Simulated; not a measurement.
# Cs3Hg: single points about a listed cell

Nothing is relaxed unless a step says so.

Method: DFT PBEsol, scalar-relativistic, plane waves, PAW.

## 1. The starting structure

Symmetry: Pm-3m, No. 221, cubic system. The conventional cell has a = 6.784 Å, b = 6.784 Å, c = 6.784 Å, α = 90.00°, β = 90.00°, γ = 90.00°.

Structure file:

```
CELL_PARAMETERS angstrom
6.78354 0.00000 0.00000
0.00000 6.78354 0.00000
0.00000 0.00000 6.78354
ATOMIC_POSITIONS crystal
Cs 0.00000 0.50000 0.50000
Cs 0.50000 0.00000 0.50000
Cs 0.50000 0.50000 0.00000
Hg 0.00000 0.00000 0.00000
```

The structure comes from the Materials Project (structure only).

## 2. A distortion that keeps the symmetry

The change: strain xx, yy, zz, yz, xz, xy = +2.2, +2.2, +2.2, +0.0, +0.0, +0.0 %.

The input, input.yaml:

```yaml
crystal:
  lattice:
    - [6.9303327407, 0.0, 0.0]
    - [0.0, 6.9303327407, 0.0]
    - [0.0, 0.0, 6.9303327407]
  atoms:
    - { symbol: Cs, position: [0.0, 0.5, 0.5] }
    - { symbol: Cs, position: [0.5, 0.0, 0.5] }
    - { symbol: Cs, position: [0.5, 0.5, 0.0] }
    - { symbol: Hg, position: [0.0, 0.0, 0.0] }
basis:
  ecutwfc: 420
kpoints:
  mp_grid: { grid: [6, 6, 6] }
hamiltonian:
  xc: pbesol
scf:
  occupations: { method: gaussian, width: 0.1 }
output:
  forces: true
  stress: true
  eigenvalues: true
```

Run with:

```sh
$ dft run input.yaml --threads 1 --pin off --max-ram 1331MiB --backend cpu --events-out ev --progress --plain --runs-dir out
```

The program printed, cut to the lines that bear on the results:

```text
Warning: RAYON_NUM_THREADS=1 ignored (pool sized by the plan → 1); use --threads N
[...]
Pseudopotentials: kind: paw
Pseudopotential: Cs, paw, valence charge 9, recommended cutoff 420 eV (normal), Cs.paw
Pseudopotential: Hg, paw, valence charge 20, recommended cutoff 420 eV (normal), Hg.paw
Functional definition: PBEsol
[...]
Crystal: 4 atoms, lattice volume = 332.860 Å³
Basis set: ecut = 420 eV, 6619 PW (Γ), exchange–correlation on 96×96×96 points (8 copies of the dense FFT grid, shifted against one another)
Bands: 29, of which v1, the nominal top of the filled ones, is band 24 counted from 1 (23 counted from 0)
Symmetry: 48 space group operations
Space group: Pm-3m (ITA 221), of the structure as read, at distance tolerance 6.9e-5 Å
k-points: 20 of 216
[...]
SCF iter   1: F=—  HF=-30425.031651 eV  |F-HF|=—  |Δ(HF+E_count)|=         —  Δρ=1.08e-2  dr2=6.49e-1  ethr=1.77e-3  ⟨swp⟩=8.2  Hψ=2678  notcnv=0
[...]
SCF iter   9: F=-30425.257588 eV  HF=-30425.257588 eV  |F-HF|=1.24e-8  |Δ(HF+E_count)|=   1.09e-7  Δρ=1.66e-6  dr2=2.34e-8  ethr=2.13e-10  ⟨swp⟩=8.9  Hψ=2861  notcnv=0
[...]
SCF converged after 9 iterations
Free energy (F): -30425.257588 eV
[...]
E sigma→0 (E₀):  -30425.248364 eV
Entropy (-TS):   -0.018449 eV (-4.612 meV/atom)
Fermi energy:    3.468341 eV
[...]
--- Forces (eV/Å), atoms counted from 1 ---
  atom   1  Cs     0.00000000    -0.00000000    -0.00000000
  atom   2  Cs     0.00000000    -0.00000000    -0.00000000
  atom   3  Cs     0.00000000     0.00000000     0.00000000
  atom   4  Hg    -0.00000000    -0.00000000    -0.00000000
[...]
--- Stress (GPa, compression-positive) ---
       -0.381335       0.000000       0.000000
       -0.000000      -0.381335       0.000000
        0.000000       0.000000      -0.381335
  P = ⅓ Tr σ = -0.3813 GPa (-3.813 kbar)
--- Band table (eV; the first three rows and the last of 20) ---
[...]
```

It took 27 s on 1 thread of an x86-64 CPU, shared host; peak memory 0.57 GiB.

## 3. The same system, input altered

Edit input.yaml of step 2 so:

```diff
@@ -11,3 +11,3 @@
 basis:
-  ecutwfc: 420
+  ecutwfc: 30
 kpoints:
@@ -18,5 +18,6 @@
   occupations: { method: gaussian, width: 0.1 }
+  max_iter: 80
 output:
   forces: true
+  eigenvalues: true
   stress: true
-  eigenvalues: true
```

Run with:

```sh
$ dft run input.yaml --threads 1 --pin off --max-ram 1331MiB --backend cpu --events-out ev --progress --plain --runs-dir out
```

The program printed, cut to the lines that bear on the results:

```text
Warning: basis.ecutwfc = 30 eV is below the records' recommended 420 eV, and the density's cutoff is lower with it unless basis.ecutrho_ratio is high enough to keep the records' density cutoff: compare with a run at a higher cutoff
Warning: RAYON_NUM_THREADS=1 ignored (pool sized by the plan → 1); use --threads N
[...]
Pseudopotentials: kind: paw
Pseudopotential: Cs, paw, valence charge 9, recommended cutoff 420 eV (normal), Cs.paw
Pseudopotential: Hg, paw, valence charge 20, recommended cutoff 420 eV (normal), Hg.paw
Functional definition: PBEsol
[...]
Crystal: 4 atoms, lattice volume = 332.860 Å³
Basis set: ecut = 30 eV, 123 PW (Γ), exchange–correlation on 30×30×30 points (8 copies of the dense FFT grid, shifted against one another)
Bands: 29, of which v1, the nominal top of the filled ones, is band 24 counted from 1 (23 counted from 0)
Symmetry: 48 space group operations
Space group: Pm-3m (ITA 221), of the structure as read, at distance tolerance 6.9e-5 Å
k-points: 20 of 216
[...]
SCF iter   1: F=—  HF=-29791.229556 eV  |F-HF|=—  |Δ(HF+E_count)|=         —  Δρ=5.09e-1  dr2=1.56e3  ethr=1.77e-3  ⟨swp⟩=9.5  Hψ=3120  notcnv=0
[...]
SCF iter  12: F=-28654.823450 eV  HF=-28654.823450 eV  |F-HF|=2.40e-8  |Δ(HF+E_count)|=   1.41e-6  Δρ=1.82e-6  dr2=3.76e-8  ethr=2.13e-10  ⟨swp⟩=5.2  Hψ=2325  notcnv=0
[...]
SCF converged after 12 iterations
Free energy (F): -28654.823450 eV
[...]
E sigma→0 (E₀):  -28654.817502 eV
Entropy (-TS):   -0.011897 eV (-2.974 meV/atom)
Fermi energy:    7.160222 eV
[...]
--- Forces (eV/Å), atoms counted from 1 ---
  atom   1  Cs     0.00000000    -0.00000000     0.00000000
  atom   2  Cs    -0.00000000    -0.00000000     0.00000000
  atom   3  Cs     0.00000000    -0.00000000    -0.00000000
  atom   4  Hg    -0.00000000    -0.00000000     0.00000000
[...]
--- Stress (GPa, compression-positive) ---
       -6.861269       0.000000       0.000000
        0.000000      -6.861269       0.000000
        0.000000       0.000000      -6.861269
  P = ⅓ Tr σ = -6.8613 GPa (-68.613 kbar)
--- Band table (eV; the first three rows and the last of 20) ---
[...]
```

It took 5.2 s on 1 thread of an x86-64 CPU, shared host; peak memory 0.3 GiB.

## 4. Checking the result

The program finished normally, with warnings (cutoff below recommended). Its log warns: «basis.ecutwfc = 30 eV is below the records' recommended 420 eV ...»

In the input, basis.ecutwfc is 30. The basis cutoff is far too low: the plane waves can't represent the orbitals near the cores. The potentials' recommended cutoff is 420 eV.

The way back: set basis.ecutwfc to 420.

```
    run     ending    energy change  pressure (GPa)  gap (eV)  force (eV/Å)  cycles   time
 step 2  converged                0            -0.4      0.00          0.00       9   27 s
altered  converged  +442.61 eV/atom            -6.9      0.00          0.00      12  5.2 s
```

Changing the cutoff moves the energy by +442.61 eV/atom, and the pressure goes from -0.4 to -6.9 GPa. The lower cutoff gives the higher energy: the smaller basis describes the state less well. The log warns that the cutoff is under what these potentials recommend, so the shift is basis error. Cost: 12 SCF cycles against 9, 5.2 s against 27 s.

## 5. A change within a subgroup

What differs from the listed cell: strain xx, yy, zz, yz, xz, xy = +5.8, +2.8, +2.8, +0.0, +0.0, +0.0 %; atoms moved by 0.25 Å root mean square, at most 0.35 Å.

The input, input.yaml:

```yaml
crystal:
  lattice:
    - [7.1786780302, 0.0, 0.0]
    - [0.0, 6.9751719203, 0.0]
    - [0.0, 0.0, 6.9751719203]
  atoms:
    - { symbol: Cs, position: [0.0, 0.5, 0.5] }
    - { symbol: Cs, position: [0.5521193281, 0.0, 0.5] }
    - { symbol: Cs, position: [0.4478806719, 0.5, 0.0] }
    - { symbol: Hg, position: [0.0, 0.0, 0.0] }
basis:
  ecutwfc: 420
kpoints:
  mp_grid: { grid: [6, 6, 6] }
hamiltonian:
  xc: pbesol
scf:
  occupations: { method: gaussian, width: 0.1 }
output:
  forces: true
  stress: true
  eigenvalues: true
```

Run with:

```sh
$ dft run input.yaml --threads 1 --pin off --max-ram 1331MiB --backend cpu --events-out ev --progress --plain --runs-dir out
```

The program printed, cut to the lines that bear on the results:

```text
Warning: RAYON_NUM_THREADS=1 ignored (pool sized by the plan → 1); use --threads N
[...]
Pseudopotentials: kind: paw
Pseudopotential: Cs, paw, valence charge 9, recommended cutoff 420 eV (normal), Cs.paw
Pseudopotential: Hg, paw, valence charge 20, recommended cutoff 420 eV (normal), Hg.paw
Functional definition: PBEsol
[...]
Crystal: 4 atoms, lattice volume = 349.264 Å³
Basis set: ecut = 420 eV, 6835 PW (Γ), exchange–correlation on 96×96×96 points (8 copies of the dense FFT grid, shifted against one another)
Bands: 29, of which v1, the nominal top of the filled ones, is band 24 counted from 1 (23 counted from 0)
Symmetry: 8 space group operations
Space group: P-4m2 (ITA 115), of the structure as read, at distance tolerance 7.0e-5 Å
k-points: 40 of 216 (time reversal used)
[...]
SCF iter   1: F=—  HF=-30424.665106 eV  |F-HF|=—  |Δ(HF+E_count)|=         —  Δρ=1.20e-2  dr2=7.83e-1  ethr=1.77e-3  ⟨swp⟩=8.0  Hψ=5302  notcnv=0
[...]
SCF iter  10: F=-30425.203046 eV  HF=-30425.203046 eV  |F-HF|=8.99e-10  |Δ(HF+E_count)|=   1.60e-8  Δρ=8.25e-7  dr2=7.28e-9  ethr=2.13e-10  ⟨swp⟩=8.8  Hψ=5623  notcnv=0
[...]
SCF converged after 10 iterations
Free energy (F): -30425.203046 eV
[...]
E sigma→0 (E₀):  -30425.193110 eV
Entropy (-TS):   -0.019872 eV (-4.968 meV/atom)
Fermi energy:    3.209078 eV
[...]
--- Forces (eV/Å), atoms counted from 1 ---
  atom   1  Cs     0.00000000    -0.00000000     0.00000000
  atom   2  Cs    -0.03590425     0.00000000     0.00000000
  atom   3  Cs     0.03590425     0.00000000     0.00000000
  atom   4  Hg    -0.00000000     0.00000000     0.00000000
[...]
--- Stress (GPa, compression-positive) ---
       -0.416953      -0.000000       0.000000
       -0.000000      -0.414777       0.000000
        0.000000       0.000000      -0.414777
  P = ⅓ Tr σ = -0.4155 GPa (-4.155 kbar)
--- Band table (eV; the first three rows and the last of 40) ---
[...]
```

It took 69 s on 1 thread of an x86-64 CPU, shared host; peak memory 0.66 GiB.

## 6. A distortion of lower symmetry

The change: strain xx, yy, zz, yz, xz, xy = -2.3, +6.7, -2.3, +0.0, +0.0, +0.0 %; atoms moved by 0.15 Å root mean square, at most 0.21 Å.

The input, input.yaml:

```yaml
crystal:
  lattice:
    - [6.6254127525, 0.0, 0.0]
    - [0.0, 7.2359310825, 0.0]
    - [0.0, 0.0, 6.6254127525]
  atoms:
    - { symbol: Cs, position: [0.0, 0.5312715969, 0.5] }
    - { symbol: Cs, position: [0.5, 0.0, 0.5] }
    - { symbol: Cs, position: [0.5, 0.4687284031, 0.0] }
    - { symbol: Hg, position: [0.0, 0.0, 0.0] }
basis:
  ecutwfc: 420
kpoints:
  mp_grid: { grid: [6, 6, 6] }
hamiltonian:
  xc: pbesol
scf:
  occupations: { method: gaussian, width: 0.1 }
output:
  forces: true
  stress: true
  eigenvalues: true
  write_density: true
  write_potential: true
  elf: true
  volumetric_format: npy
```

Run with:

```sh
$ dft run input.yaml --threads 1 --pin off --max-ram 1331MiB --backend cpu --events-out ev --progress --plain --runs-dir out
```

The program printed, cut to the lines that bear on the results:

```text
Warning: RAYON_NUM_THREADS=1 ignored (pool sized by the plan → 1); use --threads N
[...]
Pseudopotentials: kind: paw
Pseudopotential: Cs, paw, valence charge 9, recommended cutoff 420 eV (normal), Cs.paw
Pseudopotential: Hg, paw, valence charge 20, recommended cutoff 420 eV (normal), Hg.paw
Functional definition: PBEsol
[...]
Crystal: 4 atoms, lattice volume = 317.629 Å³
Basis set: ecut = 420 eV, 6225 PW (Γ), exchange–correlation on 90×100×90 points (8 copies of the dense FFT grid, shifted against one another)
Bands: 29, of which v1, the nominal top of the filled ones, is band 24 counted from 1 (23 counted from 0)
Symmetry: 8 space group operations
Space group: P-4m2 (ITA 115), of the structure as read, at distance tolerance 6.8e-5 Å
k-points: 40 of 216 (time reversal used)
[...]
SCF iter   1: F=—  HF=-30425.365706 eV  |F-HF|=—  |Δ(HF+E_count)|=         —  Δρ=4.27e-3  dr2=3.42e-1  ethr=1.77e-3  ⟨swp⟩=7.9  Hψ=5290  notcnv=0
[...]
SCF iter   9: F=-30425.278005 eV  HF=-30425.278005 eV  |F-HF|=1.89e-9  |Δ(HF+E_count)|=   3.53e-8  Δρ=1.14e-6  dr2=9.81e-9  ethr=2.13e-10  ⟨swp⟩=13.8  Hψ=8532  notcnv=0
[...]
SCF converged after 9 iterations
Free energy (F): -30425.278005 eV
[...]
E sigma→0 (E₀):  -30425.267699 eV
Entropy (-TS):   -0.020613 eV (-5.153 meV/atom)
Fermi energy:    3.724354 eV
[...]
--- Forces (eV/Å), atoms counted from 1 ---
  atom   1  Cs     0.00000000    -0.01237341     0.00000000
  atom   2  Cs     0.00000000     0.00000000     0.00000000
  atom   3  Cs     0.00000000     0.01237341     0.00000000
  atom   4  Hg     0.00000000     0.00000000     0.00000000
[...]
--- Stress (GPa, compression-positive) ---
       -0.265830      -0.000000       0.000000
       -0.000000      -0.423980       0.000000
        0.000000       0.000000      -0.265830
  P = ⅓ Tr σ = -0.3185 GPa (-3.185 kbar)
--- Band table (eV; the first three rows and the last of 40) ---
[...]
```

It took 76 s on 1 thread of an x86-64 CPU, shared host; peak memory 0.62 GiB.

Density in a lattice plane of the grid's cell (edges 6.63 and 6.63 Å, at 0.000 of the third edge), which holds Cs and Hg.

Ten even steps from '0' (-0.06 e/Å³) to '9' (17.64 e/Å³):
```
652000000000000000000025
221000000000000000000012
000000000000000000000000
000000000000000000000000
000000000000000000000000
000000000000000000000000
000000000000000000000000
000000000000000000000000
000000000000000000000000
000000000000000000000000
000000000000000000000000
000000000000000000000000
000000000000000000000000
000000000000000000000000
000000000000000000000000
000000000000000000000000
000000000000000000000000
221000000000000000000012
652000000000000000000025
973100000000000000000137
```
Columns run along the first of these edges and rows up along the second, over one cell in 24 and 20 even steps from the bottom left corner. Atoms in the plane (fractional): Cs at (0.50, 0.50), Hg at (0.00, 0.00).

ELF in the same plane.

Ten even steps from ' ' (0.03) to '@' (0.89):
```
****++==----::::..................::::----==++**
++++==------::....              ....::------==++
==--------::::..                  ..::::--------
--------::::..                      ..::::------
::::::::..          ..::--::..          ..::::::
::......        ..==**##%%##**==..        ......
......        ..++%%@@@@@@@@@@%%++..        ....
....        ..==%%@@@@@@%%@@@@@@%%==..        ..
....        ::**@@@@%%--..--%%@@@@**::        ..
....        --##@@@@**      **@@@@##--        ..
....        ::**@@@@%%--..--%%@@@@**::        ..
....        ..==%%@@@@@@%%@@@@@@%%==..        ..
......        ..++%%@@@@@@@@@@%%++..        ....
::......        ..==**##%%##**==..        ......
::::::::..          ..::--::..          ..::::::
--------::::..                      ..::::------
==--------::::..                  ..::::--------
++++==------::....              ....::------==++
****++==----::::..................::::----==++**
@@##++==----::::..................::::----==++##
```
Columns run along the first of these edges and rows up along the second, over one cell in 24 and 20 even steps from the bottom left corner. Atoms in the plane (fractional): Cs at (0.50, 0.50), Hg at (0.00, 0.00).

Both are smooth fields of the valence electrons: close to the nuclei they are not physical.

## 7. A change within the space group

What differs from the listed cell: strain xx, yy, zz, yz, xz, xy = +1.4, +1.4, +1.4, +0.0, +0.0, +0.0 %.

The input, input.yaml:

```yaml
crystal:
  lattice:
    - [6.8792527071, 0.0, 0.0]
    - [0.0, 6.8792527071, 0.0]
    - [0.0, 0.0, 6.8792527071]
  atoms:
    - { symbol: Cs, position: [0.0, 0.5, 0.5] }
    - { symbol: Cs, position: [0.5, 0.0, 0.5] }
    - { symbol: Cs, position: [0.5, 0.5, 0.0] }
    - { symbol: Hg, position: [0.0, 0.0, 0.0] }
basis:
  ecutwfc: 420
kpoints:
  mp_grid: { grid: [6, 6, 6] }
hamiltonian:
  xc: pbesol
scf:
  occupations: { method: gaussian, width: 0.1 }
output:
  forces: true
  stress: true
  eigenvalues: true
  populations: true
```

Run with:

```sh
$ dft run input.yaml --threads 1 --pin off --max-ram 1331MiB --backend cpu --events-out ev --progress --plain --runs-dir out
```

The program printed, cut to the lines that bear on the results:

```text
Warning: RAYON_NUM_THREADS=1 ignored (pool sized by the plan → 1); use --threads N
[...]
Pseudopotentials: kind: paw
Pseudopotential: Cs, paw, valence charge 9, recommended cutoff 420 eV (normal), Cs.paw
Pseudopotential: Hg, paw, valence charge 20, recommended cutoff 420 eV (normal), Hg.paw
Functional definition: PBEsol
[...]
Crystal: 4 atoms, lattice volume = 325.555 Å³
Basis set: ecut = 420 eV, 6403 PW (Γ), exchange–correlation on 96×96×96 points (8 copies of the dense FFT grid, shifted against one another)
Bands: 29, of which v1, the nominal top of the filled ones, is band 24 counted from 1 (23 counted from 0)
Symmetry: 48 space group operations
Space group: Pm-3m (ITA 221), of the structure as read, at distance tolerance 6.9e-5 Å
k-points: 20 of 216
[...]
SCF iter   1: F=—  HF=-30425.337521 eV  |F-HF|=—  |Δ(HF+E_count)|=         —  Δρ=9.14e-3  dr2=6.62e-1  ethr=1.77e-3  ⟨swp⟩=8.4  Hψ=2727  notcnv=0
[...]
SCF converged after 9 iterations
Free energy (F): -30425.274470 eV
[...]
E sigma→0 (E₀):  -30425.265346 eV
Entropy (-TS):   -0.018250 eV (-4.562 meV/atom)
Fermi energy:    3.590688 eV
[...]
--- Forces (eV/Å), atoms counted from 1 ---
  atom   1  Cs     0.00000000    -0.00000000     0.00000000
  atom   2  Cs     0.00000000    -0.00000000     0.00000000
  atom   3  Cs    -0.00000000     0.00000000     0.00000000
  atom   4  Hg    -0.00000000    -0.00000000     0.00000000
[...]
--- Stress (GPa, compression-positive) ---
       -0.358657      -0.000000       0.000000
       -0.000000      -0.358657       0.000000
        0.000000       0.000000      -0.358657
  P = ⅓ Tr σ = -0.3587 GPa (-3.587 kbar)
--- Band table (eV; the first three rows and the last of 20) ---
[...]
--- Löwdin populations: 4 sites ---
  site symbol       q [e]
     0     Cs      8.9185
     1     Cs      8.9185
     2     Cs      8.9185
     3     Hg     19.9074
  spilling = 0.007172 (of n_electrons = 47.000000)
```

Wall time 30 s (1 thread of an x86-64 CPU, shared host); peak memory 0.56 GiB.

Site by site:

```
atom  Löwdin electrons
 Cs1              8.92
 Cs2              8.92
 Cs3              8.92
 Hg4             19.91
```

The Löwdin counts miss 0.34 of the 47 electrons, which the atomic orbitals do not span, so they are no charges.

## 8. Summary of results

| step | case | energy (meV/atom) | pressure (GPa) | largest force (eV/Å) | gap on the mesh (eV) |
| --- | --- | --- | --- | --- | --- |
| 2 | a distortion that keeps the symmetry | +0.0 | -0.4 | 0.00 | 0.00 |
| 5 | a change within a subgroup | +13.8 | -0.4 | 0.04 | 0.00 |
| 6 | a distortion of lower symmetry | -4.8 | -0.3 | 0.01 | 0.00 |
| 7 | a change within the space group | -4.2 | -0.4 | 0.00 | 0.00 |

Energies are counted from step 2, with the smearing taken to zero. A gap of 0.00 means none on the mesh at this level.

In words: The pressure is -0.3 GPa in the smallest cell and -0.4 GPa in the largest; between them shape and moved atoms count too. The distorted cells of the listed formula and level show no gap on the mesh. Spin-orbit coupling is left out for Hg.
